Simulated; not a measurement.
# Mg3Be: a trial structure relaxed

Aim: relax a trial structure of Mg3Be and see where it ends.

Program: an electronic-structure code. Level of theory: DFT PBE, scalar-relativistic, plane waves, PAW. These are calculated values, not measurements.

## 1. The starting structure

It takes space group Fm-3m (No. 225, cubic). The conventional cell has a = 6.772 Å, b = 6.772 Å, c = 6.772 Å, α = 90.00°, β = 90.00°, γ = 90.00°. Around Mg (site symmetry -43m) lie 4 Mg at 2.93 Å and 4 Be at 2.93 Å. Mg (site symmetry m-3m) has 8 Mg at 2.93 Å as nearest neighbours. Be (site symmetry m-3m) has 8 Mg at 2.93 Å as nearest neighbours.

As a file:

```
CELL_PARAMETERS angstrom
0.00000 3.38615 3.38615
3.38615 0.00000 3.38615
3.38615 3.38615 0.00000
ATOMIC_POSITIONS crystal
Mg 0.25000 0.25000 0.25000
Mg 0.75000 0.75000 0.75000
Mg 0.50000 0.50000 0.50000
Be 0.00000 0.00000 0.00000
```

A structure generator made this guess: species swapped into a database cell of Rb3Cd (Fm-3m, No. 225), with Mg on the Rb sites and Be on the Cd sites. The dimensions are guesses.

## 2. Probe: one point on a coarse mesh

input.yaml

```yaml
crystal:
  lattice:
    - [0.0, 3.38615094, 3.38615094]
    - [3.38615094, 0.0, 3.38615094]
    - [3.38615094, 3.38615094, 0.0]
  atoms:
    - { symbol: Mg, position: [0.25, 0.25, 0.25] }
    - { symbol: Mg, position: [0.75, 0.75, 0.75] }
    - { symbol: Mg, position: [0.5, 0.5, 0.5] }
    - { symbol: Be, position: [0.0, 0.0, 0.0] }
basis:
  ecutwfc: 420
kpoints:
  mp_grid: { grid: [4, 4, 4] }
hamiltonian:
  xc: pbe
scf:
  occupations: { method: gaussian, width: 0.1 }
  lower_state_search: "off"
output:
  forces: true
  stress: true
  eigenvalues: true
```

Run with:

```bash
$ dft run input.yaml --threads 1 --pin off --max-ram 2048MiB --backend cpu --events-out ev --progress --plain --runs-dir out
```

Log:

```text
Warning: RAYON_NUM_THREADS=1 ignored (pool sized by the plan → 1); use --threads N
Engine: dft, aarch64-unknown-linux-gnu
Pseudopotentials: kind: paw
Pseudopotential: Mg, paw, valence charge 10, recommended cutoff 420 eV (normal), Mg.paw
Pseudopotential: Be, paw, valence charge 2, recommended cutoff 420 eV (normal), Be.paw
Functional definition: PBE
  parameter kappa = 0.804
  parameter beta = 0.06672455060314922
  exchange = pbe_x(kappa = kappa, mu = beta*pi^2/3)
  correlation = pbe_c(beta = beta)
Crystal: 4 atoms, lattice volume = 77.651 Å³
Basis set: ecut = 420 eV, 1471 PW (Γ), exchange–correlation on 72×72×72 points (8 copies of the dense FFT grid, shifted against one another)
Bands: 20, of which v1, the nominal top of the filled ones, is band 16 counted from 1 (15 counted from 0)
Symmetry: 48 space group operations
Space group: Fm-3m (ITA 225), of the structure as read, at distance tolerance 4.3e-5 Å
k-points: 8 of 64
Non-local potential: Mg, projectors of the file, l = 0: 3, l = 1: 2, l = 2: 1
Non-local potential: Be, projectors of the file, l = 0: 2, l = 1: 2, l = 2: 1
PAW form: soft (Blöchl's): semilocal exchange-correlation on the pseudo side does not see the compensation charge
PAW one-centre angular grid: Mg, 110 points (default); XC on 64 Gauss nodes
PAW one-centre angular grid: Be, 110 points (default); XC on 64 Gauss nodes
Initial density: superposition of atomic densities (neutral atoms: chi_scale 0, normalization atom), corrected by the library's trained network
Initial wavefunctions: pseudopotential atomic-orbital guess
Functional: x = pbe(κ = 0.804, μ = 0.2195149727645171), c = pbe(β = 0.06672455060314922)
SCF iter   1: F=—  HF=-5862.771974 eV  |F-HF|=—  |Δ(HF+E_count)|=         —  Δρ=9.73e-4  dr2=8.99e-4  ethr=1.77e-3  ⟨swp⟩=6.0  Hψ=707  notcnv=0
preconditioner: auto → none  [insulator: Δε(μ)=0.104 eV  Ē_g=5.305 eV  σ=0.100 eV  W_gap=0.53  n_scr=14 (ndim 8)  ℏωp=11.9 eV  f_vac=0.000  D(μ)=3.92/eV (n_scr^D=26)  ε∞_Penn≈6.0]
SCF iter   2: F=—  HF=-5862.770829 eV  |F-HF|=—  |Δ(HF+E_count)|=   1.15e-3  Δρ=4.20e-4  dr2=9.20e-5  ethr=2.81e-6  ⟨swp⟩=2.6  Hψ=331  notcnv=0
SCF iter   3: F=—  HF=-5862.770836 eV  |F-HF|=—  |Δ(HF+E_count)|=   7.29e-6  Δρ=1.25e-4  dr2=8.80e-6  ethr=2.88e-7  ⟨swp⟩=1.8  Hψ=173  notcnv=0
iter 4 did not close the SCF: its close was put off for the readings that it lacked (scf_convergence_deferred on its scf_iter line)
SCF iter   4: F=-5862.770840 eV  HF=-5862.770840 eV  |F-HF|=1.77e-8  |Δ(HF+E_count)|=   3.85e-6  Δρ=1.02e-5  dr2=4.25e-8  ethr=2.75e-8  ⟨swp⟩=2.0  Hψ=185  notcnv=0
iter 5 did not close the SCF: its close was put off for the readings that it lacked (scf_convergence_deferred on its scf_iter line)
SCF iter   5: F=-5862.770840 eV  HF=-5862.770840 eV  |F-HF|=1.42e-8  |Δ(HF+E_count)|=   5.71e-9  Δρ=3.57e-6  dr2=1.67e-8  ethr=1.33e-10  ⟨swp⟩=2.0  Hψ=283  notcnv=0
SCF iter   6: F=-5862.770840 eV  HF=-5862.770840 eV  |F-HF|=2.16e-10  |Δ(HF+E_count)|=   6.29e-9  Δρ=7.94e-7  dr2=6.26e-10  ethr=5.23e-11  ⟨swp⟩=2.2  Hψ=581  notcnv=0
SCF 1 converged in 6 iterations: F = -5862.770840 eV  dr2 = 6.26e-10
SCF converged after 6 iterations
Free energy (F): -5862.770840 eV
Harris-Foulkes:  -5862.770840 eV  (|F-HF|=2.16e-10)
Internal energy: -5862.750809 eV  (E = F + TS)
E sigma→0 (E₀):  -5862.760824 eV
Entropy (-TS):   -0.020031 eV (-5.008 meV/atom)
Fermi energy:    5.658574 eV
--- Per-component energies (eV) ---
  E_band       = -1062.530553
  E_kinetic    = 240.921096
  E_local      = -4991.382218  (includes V_loc(G=0)·N_el)
  E_nonlocal   = 291.590091
  E_hartree    = 1805.178423
  E_xc         = -103.423864
  E_vxc        = -128.724776  (∫ρ·V_xc dr)
  E_paw        = -936.573668  (= ΣΔE_a)
  E_vpaw       = -85.292505  (= ΣTr[D̂ρ^β])
  E_aug_tail   = -0.000010  (compensation charges beyond the density's cutoff)
  E_ewald      = -2169.060660
  E_smearing   = -0.020031  (= −TS)
  E_closure    = -0.000000  (closes the sum)
  Σ components = -5862.770840   (vs F -5862.770840, Δ=0.00e0)
--- Forces (eV/Å), atoms counted from 1 ---
  atom   1  Mg    -0.00000000     0.00000000     0.00000000
  atom   2  Mg     0.00000000     0.00000000     0.00000000
  atom   3  Mg     0.00000000    -0.00000000    -0.00000000
  atom   4  Be    -0.00000000     0.00000000     0.00000000
  max |Σ_I F_I| component: 2.75e-18 eV/Å
--- Stress (GPa, compression-positive) ---
       -1.092887       0.000000       0.000000
        0.000000      -1.092887       0.000000
        0.000000      -0.000000      -1.092887
  P = ⅓ Tr σ = -1.0929 GPa (-10.929 kbar)
--- Band table (eV; the first three rows and the last of 8) ---
  k-point 0: bands = ["-70.2245", "-70.1319", "-70.1309", "-36.9819", "-36.9819", "-36.9819", "-36.8888", "-36.8888", "-36.8888", "-36.8792", "-36.8792", "-36.8792", "-1.6380", "6.4990", "6.4990", "6.4990", "7.6188", "7.6188", "7.6188", "8.4295"]
  k-point 1: bands = ["-70.2244", "-70.1318", "-70.1311", "-36.9825", "-36.9825", "-36.9818", "-36.8873", "-36.8873", "-36.8861", "-36.8822", "-36.8801", "-36.8801", "-1.0444", "3.5181", "5.9798", "5.9798", "7.5774", "7.7272", "7.7272", "8.9114"]
  k-point 2: bands = ["-70.2243", "-70.1315", "-70.1314", "-36.9830", "-36.9830", "-36.9815", "-36.8854", "-36.8853", "-36.8853", "-36.8834", "-36.8816", "-36.8816", "0.6851", "0.7317", "5.8907", "5.8907", "6.7649", "6.7649", "7.5488", "8.1151"]
  k-point 7: bands = ["-70.2242", "-70.1315", "-70.1315", "-36.9844", "-36.9819", "-36.9819", "-36.8900", "-36.8850", "-36.8829", "-36.8829", "-36.8807", "-36.8807", "2.0194", "2.2990", "2.2990", "2.3291", "7.7116", "8.2215", "8.6830", "8.6830"]
```

It took 1.6 s on 1 thread of Arm Neoverse V1, shared host; peak memory 0.29 GiB.

The probe gives pressure -1.1 GPa, largest force 0.00 eV/Å, gap on this mesh none (metal). The coarse relaxation is skipped.

## 3. Relaxation on the finer mesh

Changes to input.yaml since step 2:

```diff
@@ -13,3 +13,3 @@
 kpoints:
-  mp_grid: { grid: [4, 4, 4] }
+  mp_grid: { grid: [12, 12, 12] }
 hamiltonian:
@@ -18,3 +18,2 @@
   occupations: { method: gaussian, width: 0.1 }
-  lower_state_search: "off"
 output:
@@ -23 +22,6 @@
   eigenvalues: true
+relax:
+  adjacent_minimum: "off"
+  f_tol: 0.01
+  max_steps: 80
+  cell: { stress_tol: 0.05 }
```

Run with:

```bash
$ dft run input.yaml --threads 1 --pin off --max-ram 2048MiB --backend cpu --events-out ev --progress --plain --runs-dir out
```

Log:

```text
Warning: RAYON_NUM_THREADS=1 ignored (pool sized by the plan → 1); use --threads N
[... 9 set-up lines as earlier in the session ...]
Crystal: 4 atoms, lattice volume = 77.651 Å³
Basis set: ecut = 420 eV, 1471 PW (Γ), exchange–correlation on 72×72×72 points (8 copies of the dense FFT grid, shifted against one another)
Bands: 20, of which v1, the nominal top of the filled ones, is band 16 counted from 1 (15 counted from 0)
[... 2 set-up lines as earlier in the session ...]
k-points: 72 of 1728
[... 8 set-up lines as earlier in the session ...]
SCF iter   1: F=—  HF=-5862.967770 eV  |F-HF|=—  |Δ(HF+E_count)|=         —  Δρ=2.04e-3  dr2=9.55e-3  ethr=1.77e-3  ⟨swp⟩=5.9  Hψ=6419  notcnv=0
preconditioner: auto → Kerker (q_TF=auto, 2.354 Å⁻¹)  [metal: Δε(μ)=0.042 eV  Ē_g=5.386 eV  σ=0.100 eV  W_gap=0.23  n_scr=14 (ndim 8)  ℏωp=11.9 eV  f_vac=0.000  D(μ)=1.51/eV (n_scr^D=14)]
SCF iter   2: F=—  HF=-5862.964881 eV  |F-HF|=—  |Δ(HF+E_count)|=   2.89e-3  Δρ=1.29e-3  dr2=3.95e-3  ethr=2.98e-5  ⟨swp⟩=1.1  Hψ=2020  notcnv=0
SCF iter   3: F=—  HF=-5862.963800 eV  |F-HF|=—  |Δ(HF+E_count)|=   1.08e-3  Δρ=2.05e-4  dr2=3.04e-5  ethr=1.24e-5  ⟨swp⟩=2.0  Hψ=1723  notcnv=0
SCF iter   4: F=—  HF=-5862.963761 eV  |F-HF|=—  |Δ(HF+E_count)|=   3.88e-5  Δρ=5.88e-5  dr2=4.03e-6  ethr=9.51e-8  ⟨swp⟩=2.0  Hψ=2595  notcnv=0
SCF iter   5: F=—  HF=-5862.963760 eV  |F-HF|=—  |Δ(HF+E_count)|=   1.40e-6  Δρ=2.53e-5  dr2=8.37e-7  ethr=1.26e-8  ⟨swp⟩=2.2  Hψ=2403  notcnv=0
SCF iter   6: F=-5862.963760 eV  HF=-5862.963760 eV  |F-HF|=7.83e-9  |Δ(HF+E_count)|=   2.59e-7  Δρ=3.76e-6  dr2=1.62e-8  ethr=3.13e-10  ⟨swp⟩=3.2  Hψ=5939  notcnv=0
SCF 1 converged in 6 iterations: F = -5862.963760 eV  dr2 = 1.62e-8
relax step   1: F+E_penalty+E_count = -5862.96375970 eV  Δ(F+E_penalty+E_count) = +0.000e0 eV  max|allowed force component| = 1.735e-18 eV/Å  Δτ_max = 0.0000 Å  P = -1.949 GPa  Ω = 77.651 Å³  (6 SCF iters, dr2 threshold 1.00e-7 eV, accepted)
Crystal: 4 atoms, lattice volume = 73.125 Å³
Basis set: ecut = 420 eV, 1459 PW (Γ), exchange–correlation on 72×72×72 points (8 copies of the dense FFT grid, shifted against one another)
Initial density: handed on by an earlier stage of this run
Initial wavefunctions: those handed on with the density
iter 1 solved again at ethr=2.84e-5 eV; its pass at ethr=3.10e-3 eV (dr2=9.09e-3 eV) is discarded
SCF iter   1: F=—  HF=-5862.988435 eV  |F-HF|=—  |Δ(HF+E_count)|=         —  Δρ=2.04e-3  dr2=9.10e-3  ethr=2.84e-5  ⟨swp⟩=1.0  Hψ=7640  notcnv=0
preconditioner: auto → Kerker (q_TF=auto, 2.377 Å⁻¹)  [metal: Δε(μ)=0.006 eV  Ē_g=5.609 eV  σ=0.100 eV  W_gap=0.03  n_scr=14 (ndim 8)  ℏωp=12.3 eV  f_vac=0.000  D(μ)=1.59/eV (n_scr^D=14)]
SCF iter   2: F=—  HF=-5862.986252 eV  |F-HF|=—  |Δ(HF+E_count)|=   2.18e-3  Δρ=1.23e-3  dr2=3.37e-3  ethr=2.84e-5  ⟨swp⟩=1.2  Hψ=1455  notcnv=0
SCF iter   3: F=—  HF=-5862.985063 eV  |F-HF|=—  |Δ(HF+E_count)|=   1.19e-3  Δρ=1.46e-4  dr2=1.82e-5  ethr=1.05e-5  ⟨swp⟩=2.0  Hψ=1725  notcnv=0
SCF iter   4: F=—  HF=-5862.985045 eV  |F-HF|=—  |Δ(HF+E_count)|=   1.79e-5  Δρ=3.68e-5  dr2=1.01e-6  ethr=5.69e-8  ⟨swp⟩=2.0  Hψ=1743  notcnv=0
SCF iter   5: F=-5862.985045 eV  HF=-5862.985045 eV  |F-HF|=5.19e-8  |Δ(HF+E_count)|=   1.56e-7  Δρ=9.58e-6  dr2=7.80e-8  ethr=1.25e-9  ⟨swp⟩=5.4  Hψ=5681  notcnv=0
SCF 2 converged in 5 iterations: F = -5862.985045 eV  dr2 = 7.80e-8
relax step   2: F+E_penalty+E_count = -5862.98504487 eV  Δ(F+E_penalty+E_count) = -2.129e-2 eV  max|allowed force component| = 8.890e-18 eV/Å  Δτ_max = 0.0000 Å  P = +0.580 GPa  Ω = 73.125 Å³  energy of the carried Pulay correction = +2.061e-4 eV  (5 SCF iters, dr2 threshold 4.00e-7 eV, accepted)
Crystal: 4 atoms, lattice volume = 74.116 Å³
iter 1 solved again at ethr=1.75e-6 eV; its pass at ethr=3.10e-3 eV (dr2=5.61e-4 eV) is discarded
SCF iter   1: F=—  HF=-5862.986857 eV  |F-HF|=—  |Δ(HF+E_count)|=         —  Δρ=4.87e-4  dr2=5.33e-4  ethr=1.75e-6  ⟨swp⟩=2.1  Hψ=8018  notcnv=0
preconditioner: auto → Kerker (q_TF=auto, 2.372 Å⁻¹)  [metal: Δε(μ)=0.010 eV  Ē_g=5.556 eV  σ=0.100 eV  W_gap=0.06  n_scr=14 (ndim 8)  ℏωp=12.2 eV  f_vac=0.000  D(μ)=1.55/eV (n_scr^D=14)]
SCF iter   2: F=—  HF=-5862.986732 eV  |F-HF|=—  |Δ(HF+E_count)|=   1.25e-4  Δρ=2.91e-4  dr2=1.94e-4  ethr=1.67e-6  ⟨swp⟩=1.2  Hψ=1458  notcnv=0
SCF iter   3: F=—  HF=-5862.986652 eV  |F-HF|=—  |Δ(HF+E_count)|=   8.04e-5  Δρ=3.48e-5  dr2=1.36e-6  ethr=6.06e-7  ⟨swp⟩=2.0  Hψ=1720  notcnv=0
SCF iter   4: F=-5862.986651 eV  HF=-5862.986651 eV  |F-HF|=4.09e-8  |Δ(HF+E_count)|=   5.97e-7  Δρ=9.73e-6  dr2=9.72e-8  ethr=1.25e-9  ⟨swp⟩=6.4  Hψ=5803  notcnv=0
SCF 3 converged in 4 iterations: F = -5862.986651 eV  dr2 = 9.72e-8
relax step   3: F+E_penalty+E_count = -5862.98665132 eV  Δ(F+E_penalty+E_count) = -1.606e-3 eV  max|allowed force component| = 5.349e-18 eV/Å  Δτ_max = 0.0000 Å  P = -0.039 GPa  Ω = 74.116 Å³  energy of the carried Pulay correction = +1.599e-4 eV  (4 SCF iters, dr2 threshold 4.00e-7 eV, accepted)
Basis set: ecut = 420 eV, 1459 PW (Γ), exchange–correlation on 64×64×64 points (8 copies of the dense FFT grid, shifted against one another)
Initial wavefunctions: pseudopotential atomic-orbital guess (no wavefunctions were taken with the density)
iter 1 solved again at ethr=9.35e-8 eV; its pass at ethr=3.10e-3 eV (dr2=2.99e-5 eV) is discarded
SCF iter   1: F=—  HF=-5862.986498 eV  |F-HF|=—  |Δ(HF+E_count)|=         —  Δρ=1.71e-5  dr2=9.56e-8  ethr=9.35e-8  ⟨swp⟩=3.0  Hψ=9961  notcnv=0
preconditioner: auto → Kerker (q_TF=auto, 2.372 Å⁻¹)  [metal: Δε(μ)=0.010 eV  Ē_g=5.556 eV  σ=0.100 eV  W_gap=0.05  n_scr=14 (ndim 8)  ℏωp=12.2 eV  f_vac=0.000  D(μ)=1.56/eV (n_scr^D=14)]
SCF iter   2: F=—  HF=-5862.986499 eV  |F-HF|=—  |Δ(HF+E_count)|=   8.01e-7  Δρ=9.32e-6  dr2=4.27e-8  ethr=2.99e-10  ⟨swp⟩=2.0  Hψ=2214  notcnv=0
SCF iter   3: F=—  HF=-5862.986499 eV  |F-HF|=—  |Δ(HF+E_count)|=   3.95e-8  Δρ=1.70e-6  dr2=2.87e-9  ethr=1.33e-10  ⟨swp⟩=2.9  Hψ=2548  notcnv=0
SCF iter   4: F=—  HF=-5862.986499 eV  |F-HF|=—  |Δ(HF+E_count)|=  4.01e-10  Δρ=4.47e-7  dr2=5.73e-11  ethr=8.97e-12  ⟨swp⟩=2.3  Hψ=1838  notcnv=0
SCF iter   5: F=-5862.986499 eV  HF=-5862.986499 eV  |F-HF|=1.82e-12  |Δ(HF+E_count)|=  8.64e-11  Δρ=5.35e-8  dr2=3.45e-12  ethr=1.00e-12  ⟨swp⟩=4.0  Hψ=4337  notcnv=0
SCF 4 converged in 5 iterations: F = -5862.986499 eV  dr2 = 3.45e-12
relax step   4: F+E_penalty+E_count = -5862.98649866 eV  Δ(F+E_penalty+E_count) = +1.527e-4 eV  max|allowed force component| = 3.469e-18 eV/Å  Δτ_max = 0.0000 Å  P = -0.039 GPa  Ω = 74.116 Å³  stress off target by 3.91e-2 GPa  SCF on the basis re-selected at this cell (its energy is not comparable with the rows above)  (5 SCF iters)
basis re-selected at this cell: Δ(F+E_penalty+E_count) = +1.527e-4 eV, ΔP = -0.000 GPa vs the last step (what re-selecting the basis moved, of the pressure what is left beyond the Pulay correction that the steps carried, after the strain that the cell walked since its last selection, with what the two solves' SCF thresholds leave and, on support functions, any second-order correction that the steps lacked; it is no measure of the basis error at this ecutwfc). The dense FFT grid was sized anew with the basis: this SCF ran on 32×32×32 points, the steps before it on 36×36×36, so part of this shift can come from that change (see relax.cell in the input reference). This SCF's stress stands 3.91e-2 GPa from its target on what of the cell is left free (relax.cell.stress_tol is 5.00e-2 GPa) and its largest allowed force component is 3.47e-18 eV/Å (relax.f_tol is 1.00e-2 eV/Å): within both
SCF converged after 5 iterations
Free energy (F): -5862.986499 eV
Harris-Foulkes:  -5862.986499 eV  (|F-HF|=1.82e-12)
Internal energy: -5862.978721 eV  (E = F + TS)
E sigma→0 (E₀):  -5862.982610 eV
Entropy (-TS):   -0.007778 eV (-1.944 meV/atom)
Fermi energy:    6.267132 eV
--- Per-component energies (eV) ---
  E_band       = -1050.564912
  E_kinetic    = 242.277101
  E_local      = -4936.255312  (includes V_loc(G=0)·N_el)
  E_nonlocal   = 291.199026
  E_hartree    = 1783.128920
  E_xc         = -104.208034
  E_vxc        = -129.760671  (∫ρ·V_xc dr)
  E_paw        = -936.105539  (= ΣΔE_a)
  E_vpaw       = -84.282785  (= ΣTr[D̂ρ^β])
  E_aug_tail   = -0.000010  (compensation charges beyond the density's cutoff)
  E_ewald      = -2203.014874
  E_smearing   = -0.007778  (= −TS)
  E_closure    = 0.000000  (closes the sum)
  Σ components = -5862.986499   (vs F -5862.986499, Δ=0.00e0)
--- Forces (eV/Å), atoms counted from 1 ---
  atom   1  Mg    -0.00000000     0.00000000    -0.00000000
  atom   2  Mg     0.00000000    -0.00000000     0.00000000
  atom   3  Mg     0.00000000    -0.00000000     0.00000000
  atom   4  Be     0.00000000    -0.00000000     0.00000000
  max |Σ_I F_I| component: 2.31e-18 eV/Å
--- Stress (GPa, compression-positive) ---
       -0.039095       0.000000      -0.000000
       -0.000000      -0.039095       0.000000
       -0.000000      -0.000000      -0.039095
  P = ⅓ Tr σ = -0.0391 GPa (-0.391 kbar)
--- Band table (eV; the first three rows and the last of 72) ---
  k-point 0: bands = ["-69.8687", "-69.7077", "-69.7064", "-36.6253", "-36.6253", "-36.6253", "-36.4646", "-36.4646", "-36.4646", "-36.4540", "-36.4540", "-36.4540", "-1.4496", "6.8942", "6.8942", "6.8942", "8.0439", "8.0439", "8.0439", "9.1136"]
  k-point 1: bands = ["-69.8687", "-69.7077", "-69.7064", "-36.6254", "-36.6254", "-36.6253", "-36.4644", "-36.4644", "-36.4642", "-36.4544", "-36.4541", "-36.4541", "-1.3813", "6.1599", "6.7587", "6.7587", "8.2702", "8.2867", "8.2867", "9.4483"]
  k-point 2: bands = ["-69.8687", "-69.7076", "-69.7065", "-36.6256", "-36.6256", "-36.6253", "-36.4638", "-36.4638", "-36.4633", "-36.4555", "-36.4545", "-36.4545", "-1.1768", "5.0031", "6.5322", "6.5322", "8.2365", "8.6364", "8.6364", "9.1834"]
  k-point 71: bands = ["-69.8685", "-69.7071", "-69.7071", "-36.6274", "-36.6254", "-36.6254", "-36.4661", "-36.4620", "-36.4584", "-36.4584", "-36.4548", "-36.4548", "2.3434", "2.5950", "2.5950", "2.6209", "8.1770", "8.7107", "9.1784", "9.1784"]
--- Relaxed structure (3 steps of the walk, 3 accepted, 1 SCFs on fresh bases) ---
  F+E_penalty+E_count = -5862.98649866 eV   max|allowed force component| = 3.469e-18 eV/Å   (the final SCF, on the basis selected at the relaxed cell)
  cell:  # Å, volume = 74.1160 Å³
    - [-2.388455640419807e-35, 3.333961509517195, 3.333961509517195]
    - [3.333961509517195, 5.09537203289559e-35, 3.333961509517195]
    - [3.333961509517195, 3.333961509517195, -1.5923037602799155e-36]
  atoms:
    - { symbol: Mg, position: [0.25, 0.25, 0.25] }
    - { symbol: Mg, position: [0.7500000000000001, 0.7500000000000001, 0.7500000000000001] }
    - { symbol: Mg, position: [0.5, 0.5, 0.5] }
    - { symbol: Be, position: [1.309912488561876e-33, -2.3572465426074167e-33, -8.14874149885486e-34] }
```

It took 24 s on 1 thread of Arm Neoverse V1, shared host; peak memory 0.39 GiB.

The steps of the relaxation:

| step | energy from step 1 (eV/cell) | largest force component (eV/Å) | pressure (GPa) | volume (Å³) |
| --- | --- | --- | --- | --- |
| 1 | 0.0000 | 0.0000 | -1.95 | 77.65 |
| 2 | -0.0213 | 0.0000 | 0.58 | 73.13 |
| 3 | -0.0229 | 0.0000 | -0.04 | 74.12 |
| 4 | -0.0227 | 0.0000 | -0.04 | 74.12 |

Step 1 is the start. Step 4 repeats the geometry before it on a plane-wave basis chosen anew for that cell, so its energy need not be comparable with the rows above.

Lengths and angles in the start's conventional setting:

|  | before | after | change |
| --- | --- | --- | --- |
| a (Å) | 6.772 | 6.668 | -1.5 % |
| b (Å) | 6.772 | 6.668 | -1.5 % |
| c (Å) | 6.772 | 6.668 | -1.5 % |
| volume (Å³/atom) | 19.41 | 18.53 | -4.6 % |
| shortest distance (Å) | 2.932 | 2.887 | -1.5 % |
| space group (0.01 Å) | Fm-3m | Fm-3m | same |

Forces and stress were held to the start's 48 operations: a distortion of lower symmetry was not tested.

[end of part 1 of 2]
